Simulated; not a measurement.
# Cs2NaBiBr6: one candidate structure, part 2 of 2

Aim: relax Cs2NaBiBr6 from this start, structure listed in a database for this formula (Fm-3m, No. 225), and see where it ends.

DFT PBE, scalar-relativistic, plane waves, PAW. Earlier steps stand in the parts before.

## (6) Results

The summary covers parts 1 to 2. Changes of volume or cell count from the first structure of part 1.

Formation energies count from the elements, computed with the same settings in runs not shown here.

```
                          quantity                                                                         value
               cell (conventional)  a = 11.651 Å, b = 11.651 Å, c = 11.651 Å, α = 90.00°, β = 90.00°, γ = 90.00°
                       space group                                                               Fm-3m (No. 225)
                            volume                                                                 39.54 Å³/atom
                   gap on the mesh                                                                       3.04 eV
formation energy from the elements                                                                -1.387 eV/atom
```

What this shows: The space group stayed Fm-3m, and from the first guess the volume went from 39.53 to 39.54 Å³/atom. With -1.39 eV/atom it lies under the elements, which doesn't yet make it stable against other compounds of them. Spin-orbit coupling is left out, which matters for the bands of Bi.

The gaps are Kohn-Sham values of a semilocal functional, not quasiparticle or optical gaps. Such gaps usually fall short of the measured ones; spin-orbit coupling, left out here, narrows gaps with Bi, so the two errors partly cancel.

Time and hardware: 3 timed runs behind this (inputs of 10 atoms) took 3.4 to 42 s of wall time each, on one thread of Intel Xeon Platinum 8375C (Ice Lake). Among them: PBE single point, 14 s; PBE cell relaxation, 42 s. Launch command: `dft run input.yaml --threads 1 --pin off --max-ram 2560MiB --backend cpu --events-out ev --progress --plain --runs-dir out`. Each time covers all that its run computed. The hosts were shared, so the times are rough. The program was a development build.
